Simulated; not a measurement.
**Si₄NH₁₁: one molecule under many settings**

How do the results and run time of Si₄NH₁₁ respond when the settings are drawn wide?

The runs use an electronic-structure code, Gaussian basis; the settings change from run to run.

### Step 1. The molecule

An earlier PBE0-D4 in a triple-zeta def2 set relaxation fixed the geometry.

SMILES `[SiH3][SiH2]N[SiH2][SiH3]`, 16 atoms, charge 0, spin multiplicity 1.

Atoms are counted from 1 here; the program's logs count them from 0.

Bond lengths: Si1–Si2 2.343 Å, Si1–H6 1.488 Å, Si1–H7 1.491 Å, Si1–H8 1.488 Å, Si2–N3 1.729 Å, Si2–H9 1.493 Å, Si2–H10 1.488 Å, N3–Si4 1.732 Å, N3–H11 1.011 Å, Si4–Si5 2.342 Å, Si4–H12 1.494 Å, Si4–H13 1.491 Å, Si5–H14 1.487 Å, Si5–H15 1.490 Å, Si5–H16 1.487 Å. Angles: Si2–Si1–H6 110.7°, Si2–Si1–H7 109.7°, Si2–Si1–H8 110.9°, H6–Si1–H7 108.2°, H6–Si1–H8 109.0°, H7–Si1–H8 108.3°, Si1–Si2–N3 110.5°, Si1–Si2–H9 108.8°, Si1–Si2–H10 110.4°, N3–Si2–H9 113.0°, N3–Si2–H10 106.8°, H9–Si2–H10 107.2°, Si2–N3–Si4 129.3°, Si2–N3–H11 115.4°, Si4–N3–H11 115.0°, N3–Si4–Si5 111.6°, N3–Si4–H12 112.1°, N3–Si4–H13 109.5° and more.

### Step 2. PBE-QIDH/6-31G*

Options: multiplicity 3.

Input file in.yaml:

```yaml
crystal:
  periodic: [false, false, false]
  atoms:
    - {symbol: Si, position_ang: [-1.171720, -2.839920, -0.413067]}
    - {symbol: Si, position_ang: [0.341900, -1.219397, 0.342750]}
    - {symbol: N, position_ang: [0.687009, -0.081289, -0.912220]}
    - {symbol: Si, position_ang: [0.832827, 1.642223, -0.820340]}
    - {symbol: Si, position_ang: [-0.062967, 2.478091, 1.175228]}
    - {symbol: H, position_ang: [-2.488641, -2.223918, -0.729460]}
    - {symbol: H, position_ang: [-0.646366, -3.476653, -1.654351]}
    - {symbol: H, position_ang: [-1.368051, -3.902764, 0.610281]}
    - {symbol: H, position_ang: [1.562942, -1.905470, 0.861187]}
    - {symbol: H, position_ang: [-0.243589, -0.449594, 1.474137]}
    - {symbol: H, position_ang: [0.923711, -0.482764, -1.809725]}
    - {symbol: H, position_ang: [2.253676, 2.092221, -0.919039]}
    - {symbol: H, position_ang: [0.119412, 2.265155, -1.972256]}
    - {symbol: H, position_ang: [0.708037, 2.029400, 2.365090]}
    - {symbol: H, position_ang: [0.016876, 3.963753, 1.099110]}
    - {symbol: H, position_ang: [-1.487956, 2.088326, 1.347075]}
basis:
  gaussian: {orbitals: "6-31G*"}
magnetization: {spin_polarized: true, initial_magnetization: 2}
hamiltonian: {xc: {name: PBE-QIDH}}
```

Run with:

```sh
$ dft run in.yaml --threads 2 --pin off --events-out ev --progress --plain --max-ram 32768MiB --backend cpu
```

What it wrote:

```text
Functional definition: PBE-QIDH
  name "PBE-QIDH"
  cite "Brémond, Sancho-García, Pérez-Jiménez & Adamo, J. Chem. Phys. 141, 031101 (2014) doi:10.1063/1.4890314"
  cite "Perdew, Burke & Ernzerhof, Phys. Rev. Lett. 77, 3865 (1996) doi:10.1103/PhysRevLett.77.3865"
  parameter a = 3^(-1/3)
  parameter c = 1/3
  exchange = (1 - a)*pbe_x + a*exact_x
  correlation = (1 - c)*pbe_c + c*(mp2_os + mp2_ss)
1148 factors; integrals over basis functions are off by at most 1.3e-3 eV
mean field evaluation 1: about -33136.3298 eV, gradient 2.6e1 eV
mean field evaluation 2: about -33136.4018 eV, gradient 2.6e1 eV
mean field evaluation 4: about -33140.2226 eV, gradient 2.5e0 eV
mean field evaluation 8: about -33140.6041 eV, gradient 7.0e-1 eV
mean field evaluation 16: about -33140.6879 eV, gradient 3.7e-2 eV
mean field evaluation 32: about -33140.6880 eV, gradient 8.0e-6 eV
mean field -33140.68798461 eV, -1217.8978198691 hartree, gradient 8.0e-6 eV, S^2 2.012424; 2 other end points of the search recorded, 0 dependent functions left out
21 core orbitals not correlated: weight in the atoms' cores, before any rotation towards them, 1.000 or more for the frozen orbitals, at most 0.000 for the correlated occupied ones
reference -33140.68800204 eV, -1217.8978205100 hartree; 17, 15 occupied and 75, 77 virtual orbitals, 1148 factors
second order -15.05132165 eV of doubles, -0.00000000 eV of singles
Total energy: -33145.70510926 eV, -1218.0821957995 hartree
```

Run time: 9 s. Hardware: 2 threads of AMD EPYC 7R13, shared host.

⟨S²⟩ 2.012.

### Step 3. revPBE0/x2c-TZVPPall

Set apart from the defaults: charge -1, multiplicity 2, relativity set to scalar.

Changes to in.yaml since step 2:

```diff
@@ -20,4 +20,5 @@
 basis:
-  gaussian: {orbitals: "6-31G*"}
-magnetization: {spin_polarized: true, initial_magnetization: 2}
-hamiltonian: {xc: {name: PBE-QIDH}}
+  gaussian: {orbitals: x2c-TZVPPall}
+total_charge: -1
+magnetization: {spin_polarized: true, initial_magnetization: 1}
+hamiltonian: {xc: {name: revPBE0}, pseudopotentials: {relativity: scalar}}
```

Run with:

```sh
$ dft run in.yaml --threads 2 --pin off --events-out ev --progress --plain --max-ram 32768MiB --backend cuda --devices 0, --max-vram 18GiB
```

What it wrote, shortened:

```text
Functional definition: revPBE0
  name "revPBE0"
  cite "Zhang & Yang, Phys. Rev. Lett. 80, 890 (1998) doi:10.1103/PhysRevLett.80.890"
  cite "Adamo & Barone, J. Chem. Phys. 110, 6158 (1999) doi:10.1063/1.478522"
  cite "Perdew, Burke & Ernzerhof, Phys. Rev. Lett. 77, 3865 (1996) doi:10.1103/PhysRevLett.77.3865"
[...]
2012 factors; their error is unknown
[...]
mean field -33241.96029224 eV, -1221.6195085300 hartree, gradient 1.5e-5 eV, S^2 0.753394; 4 other end points of the search recorded, 0 dependent functions left out
reference -33241.96034796 eV, -1221.6195105776 hartree; 38, 37 occupied and 315, 316 virtual orbitals, 2012 factors
Total energy: -33241.96034796 eV, -1221.6195105776 hartree
Relativity: scalar
```

Wall time 9 s (1 × H100 (card shared with other runs) with 2 threads of AMD EPYC 7R13, shared host); peak host memory 0.93 GiB.

⟨S²⟩ 0.753.

### Step 4. wB97X-V/6-31G*

This run has charge +1, multiplicity 2.

Changes to in.yaml since step 3:

```diff
@@ -20,5 +20,6 @@
 basis:
-  gaussian: {orbitals: x2c-TZVPPall}
-total_charge: -1
+  gaussian: {orbitals: "6-31G*"}
+total_charge: 1
 magnetization: {spin_polarized: true, initial_magnetization: 1}
-hamiltonian: {xc: {name: revPBE0}, pseudopotentials: {relativity: scalar}}
+hamiltonian: {xc: {name: wB97X-V}}
+output: {forces: true}
```

Run with:

```sh
$ dft run in.yaml --threads 2 --pin off --events-out ev --progress --plain --max-ram 32768MiB --backend cpu
```

What it wrote, shortened:

```text
Functional definition: wB97X-V
  name "wB97X-V"
  cite "Mardirossian & Head-Gordon, Phys. Chem. Chem. Phys. 16, 9904 (2014) doi:10.1039/C3CP54374A"
  cite "Becke, J. Chem. Phys. 107, 8554 (1997) doi:10.1063/1.475007"
  cite "Vydrov & Van Voorhis, J. Chem. Phys. 133, 244103 (2010) doi:10.1063/1.3521275"
[...]
      + integral(e_c_pw_opposite_spin*poly(b97_u_opposite, cos0, cos1)) + vv10(b, c)
1148 factors; integrals over basis functions are off by at most 1.3e-3 eV
393 factors; integrals over basis functions are off by at most 3.7e-6 eV
[...]
mean field -33163.85534925 eV, -1218.7492048164 hartree, gradient 4.8e-5 eV, S^2 0.760614; 4 other end points of the search recorded, 0 dependent functions left out
[...]
reference -33163.85534671 eV, -1218.7492047232 hartree; 37, 36 occupied and 76, 77 virtual orbitals, 1148 factors
Total energy: -33163.85534671 eV, -1218.7492047232 hartree
[...]
Atom 6 at    -0.646366    -3.476653    -1.654351 Å, force     0.199750     0.240238     0.117434 eV/Å
Atom 7 at    -1.368051    -3.902764     0.610281 Å, force     0.296464     0.330197     0.175835 eV/Å
Atom 8 at     1.562942    -1.905470     0.861187 Å, force     0.141847    -0.034457    -0.474822 eV/Å
Atom 9 at    -0.243589    -0.449594     1.474137 Å, force     0.111238    -0.015416    -0.224393 eV/Å
Atom 10 at     0.923711    -0.482764    -1.809725 Å, force     0.199404    -0.301245    -0.645725 eV/Å
Atom 11 at     2.253676     2.092221    -0.919039 Å, force     0.121721    -0.566856    -0.072304 eV/Å
Atom 12 at     0.119412     2.265155    -1.972256 Å, force     0.111553    -0.396199    -0.105875 eV/Å
Atom 13 at     0.708037     2.029400     2.365090 Å, force     0.048218    -0.113603    -0.140122 eV/Å
Atom 14 at     0.016876     3.963753     1.099110 Å, force     0.072107    -0.147488    -0.183482 eV/Å
Atom 15 at    -1.487956     2.088326     1.347075 Å, force     0.066488    -0.118858    -0.144634 eV/Å
Dipole moment:     0.301160    -0.478766    -0.431876 e Å
```

It took 25 s on 2 threads of AMD EPYC 7R13, shared host.

Largest force 3.293 eV/Å, ⟨S²⟩ 0.761.

### Step 5. SPW92/aug-cc-pVTZ

Options: a point charge of 1.00 e beside it.

Changes to in.yaml since step 4:

```diff
@@ -20,6 +20,4 @@
 basis:
-  gaussian: {orbitals: "6-31G*"}
-total_charge: 1
-magnetization: {spin_polarized: true, initial_magnetization: 1}
-hamiltonian: {xc: {name: wB97X-V}}
+  gaussian: {orbitals: aug-cc-pVTZ, point_charges: [{charge: 1.00, position_ang: [6.804, -0.588, -0.229]}]}
+hamiltonian: {xc: {name: SPW92}}
 output: {forces: true}
```

Run with:

```sh
$ dft run in.yaml --threads 2 --pin off --events-out ev --progress --plain --max-ram 32768MiB --backend cuda --devices 0, --max-vram 18GiB
```

What it wrote, shortened:

```text
Functional definition: SPW92
  name "SPW92"
  cite "Dirac, Proc. Camb. Phil. Soc. 26, 376 (1930) doi:10.1017/S0305004100016108"
  cite "Slater, Phys. Rev. 81, 385 (1951) doi:10.1103/PhysRev.81.385"
  cite "Perdew & Wang, Phys. Rev. B 45, 13244 (1992) doi:10.1103/PhysRevB.45.13244"
[...]
2245 factors; their error is unknown
[...]
mean field -33041.39421951 eV, -1214.2488413058 hartree, gradient 1.1e-5 eV, S^2 0.000000; 0 other end points of the search recorded, 0 dependent functions left out
[...]
reference -33041.39432669 eV, -1214.2488452442 hartree; 37, 37 occupied and 462, 462 virtual orbitals, 2245 factors
Total energy: -33041.39432669 eV, -1214.2488452442 hartree
Atom 0 at    -1.171720    -2.839920    -0.413067 Å, force     0.116619     0.146631     0.083210 eV/Å
Atom 1 at     0.341900    -1.219397     0.342750 Å, force    -0.447786    -0.193950    -0.193583 eV/Å
[...]
Atom 6 at    -0.646366    -3.476653    -1.654351 Å, force     0.099977    -0.057913    -0.144658 eV/Å
Atom 7 at    -1.368051    -3.902764     0.610281 Å, force     0.017408    -0.108869     0.133864 eV/Å
Atom 8 at     1.562942    -1.905470     0.861187 Å, force     0.281452    -0.096217     0.099616 eV/Å
Atom 9 at    -0.243589    -0.449594     1.474137 Å, force    -0.029454     0.172767     0.164506 eV/Å
Atom 10 at     0.923711    -0.482764    -1.809725 Å, force    -0.003670    -0.198020    -0.446716 eV/Å
Atom 11 at     2.253676     2.092221    -0.919039 Å, force     0.317906     0.057960    -0.021518 eV/Å
Atom 12 at     0.119412     2.265155    -1.972256 Å, force    -0.031837     0.070555    -0.146354 eV/Å
Atom 13 at     0.708037     2.029400     2.365090 Å, force     0.126395    -0.082809     0.147741 eV/Å
Atom 14 at     0.016876     3.963753     1.099110 Å, force     0.042293     0.161117    -0.034855 eV/Å
Atom 15 at    -1.487956     2.088326     1.347075 Å, force    -0.146836    -0.085618    -0.005747 eV/Å
Dipole moment:    -0.296038    -0.067464    -0.123690 e Å
```

It took 5.5 s on 1 × H100 (card shared with other runs) with 2 threads of AMD EPYC 7R13, shared host; peak host memory 1.1 GiB.

Largest force 0.525 eV/Å, dipole 1.57 D.

### Step 6. PBE0-DH/cc-pVTZ-DK

Changes to in.yaml since step 5:

```diff
@@ -20,4 +20,4 @@
 basis:
-  gaussian: {orbitals: aug-cc-pVTZ, point_charges: [{charge: 1.00, position_ang: [6.804, -0.588, -0.229]}]}
-hamiltonian: {xc: {name: SPW92}}
+  gaussian: {orbitals: cc-pVTZ-DK}
+hamiltonian: {xc: {name: PBE0-DH}}
 output: {forces: true}
```

The command is unchanged.

What it wrote, shortened:

```text
Functional definition: PBE0-DH
  name "PBE0-DH"
  cite "Brémond & Adamo, J. Chem. Phys. 135, 024106 (2011) doi:10.1063/1.3604569"
  cite "Perdew, Burke & Ernzerhof, Phys. Rev. Lett. 77, 3865 (1996) doi:10.1103/PhysRevLett.77.3865"
[...]
1815 factors; integrals over basis functions are off by at most 1.5e-3 eV
[...]
mean field -33228.76204375 eV, -1221.1344818441 hartree, gradient 5.0e-6 eV, S^2 0.000000; 0 other end points of the search recorded, 0 dependent functions left out
21 core orbitals not correlated: weight in the atoms' cores, before any rotation towards them, 1.000 or more for the frozen orbitals, at most 0.000 for the correlated occupied ones
reference -33228.76207441 eV, -1221.1344829706 hartree; 16, 16 occupied and 283, 283 virtual orbitals, 1815 factors
second order -24.47522823 eV of doubles, -0.00000000 eV of singles
[...]
Atom 6 at    -0.646366    -3.476653    -1.654351 Å, force    -0.024892     0.026431     0.054846 eV/Å
Atom 7 at    -1.368051    -3.902764     0.610281 Å, force     0.005633     0.044771    -0.044624 eV/Å
Atom 8 at     1.562942    -1.905470     0.861187 Å, force    -0.047900     0.028068    -0.021135 eV/Å
Atom 9 at    -0.243589    -0.449594     1.474137 Å, force     0.023714    -0.027382    -0.044159 eV/Å
Atom 10 at     0.923711    -0.482764    -1.809725 Å, force    -0.039114     0.074367     0.163671 eV/Å
Atom 11 at     2.253676     2.092221    -0.919039 Å, force    -0.056195    -0.016944     0.002477 eV/Å
Atom 12 at     0.119412     2.265155    -1.972256 Å, force     0.028024    -0.025024     0.046894 eV/Å
Atom 13 at     0.708037     2.029400     2.365090 Å, force    -0.033566     0.019604    -0.050013 eV/Å
Atom 14 at     0.016876     3.963753     1.099110 Å, force    -0.005893    -0.061806     0.006986 eV/Å
Atom 15 at    -1.487956     2.088326     1.347075 Å, force     0.061174     0.017656    -0.006265 eV/Å
Dipole moment:     0.057886    -0.092870    -0.154459 e Å
```

Run time: 10 s. Hardware: 1 × H100 (card shared with other runs) with 2 threads of AMD EPYC 7R13, shared host; peak host memory 1.6 GiB.

Largest force 0.184 eV/Å, dipole 0.91 D.

[end of part 1 of 2]
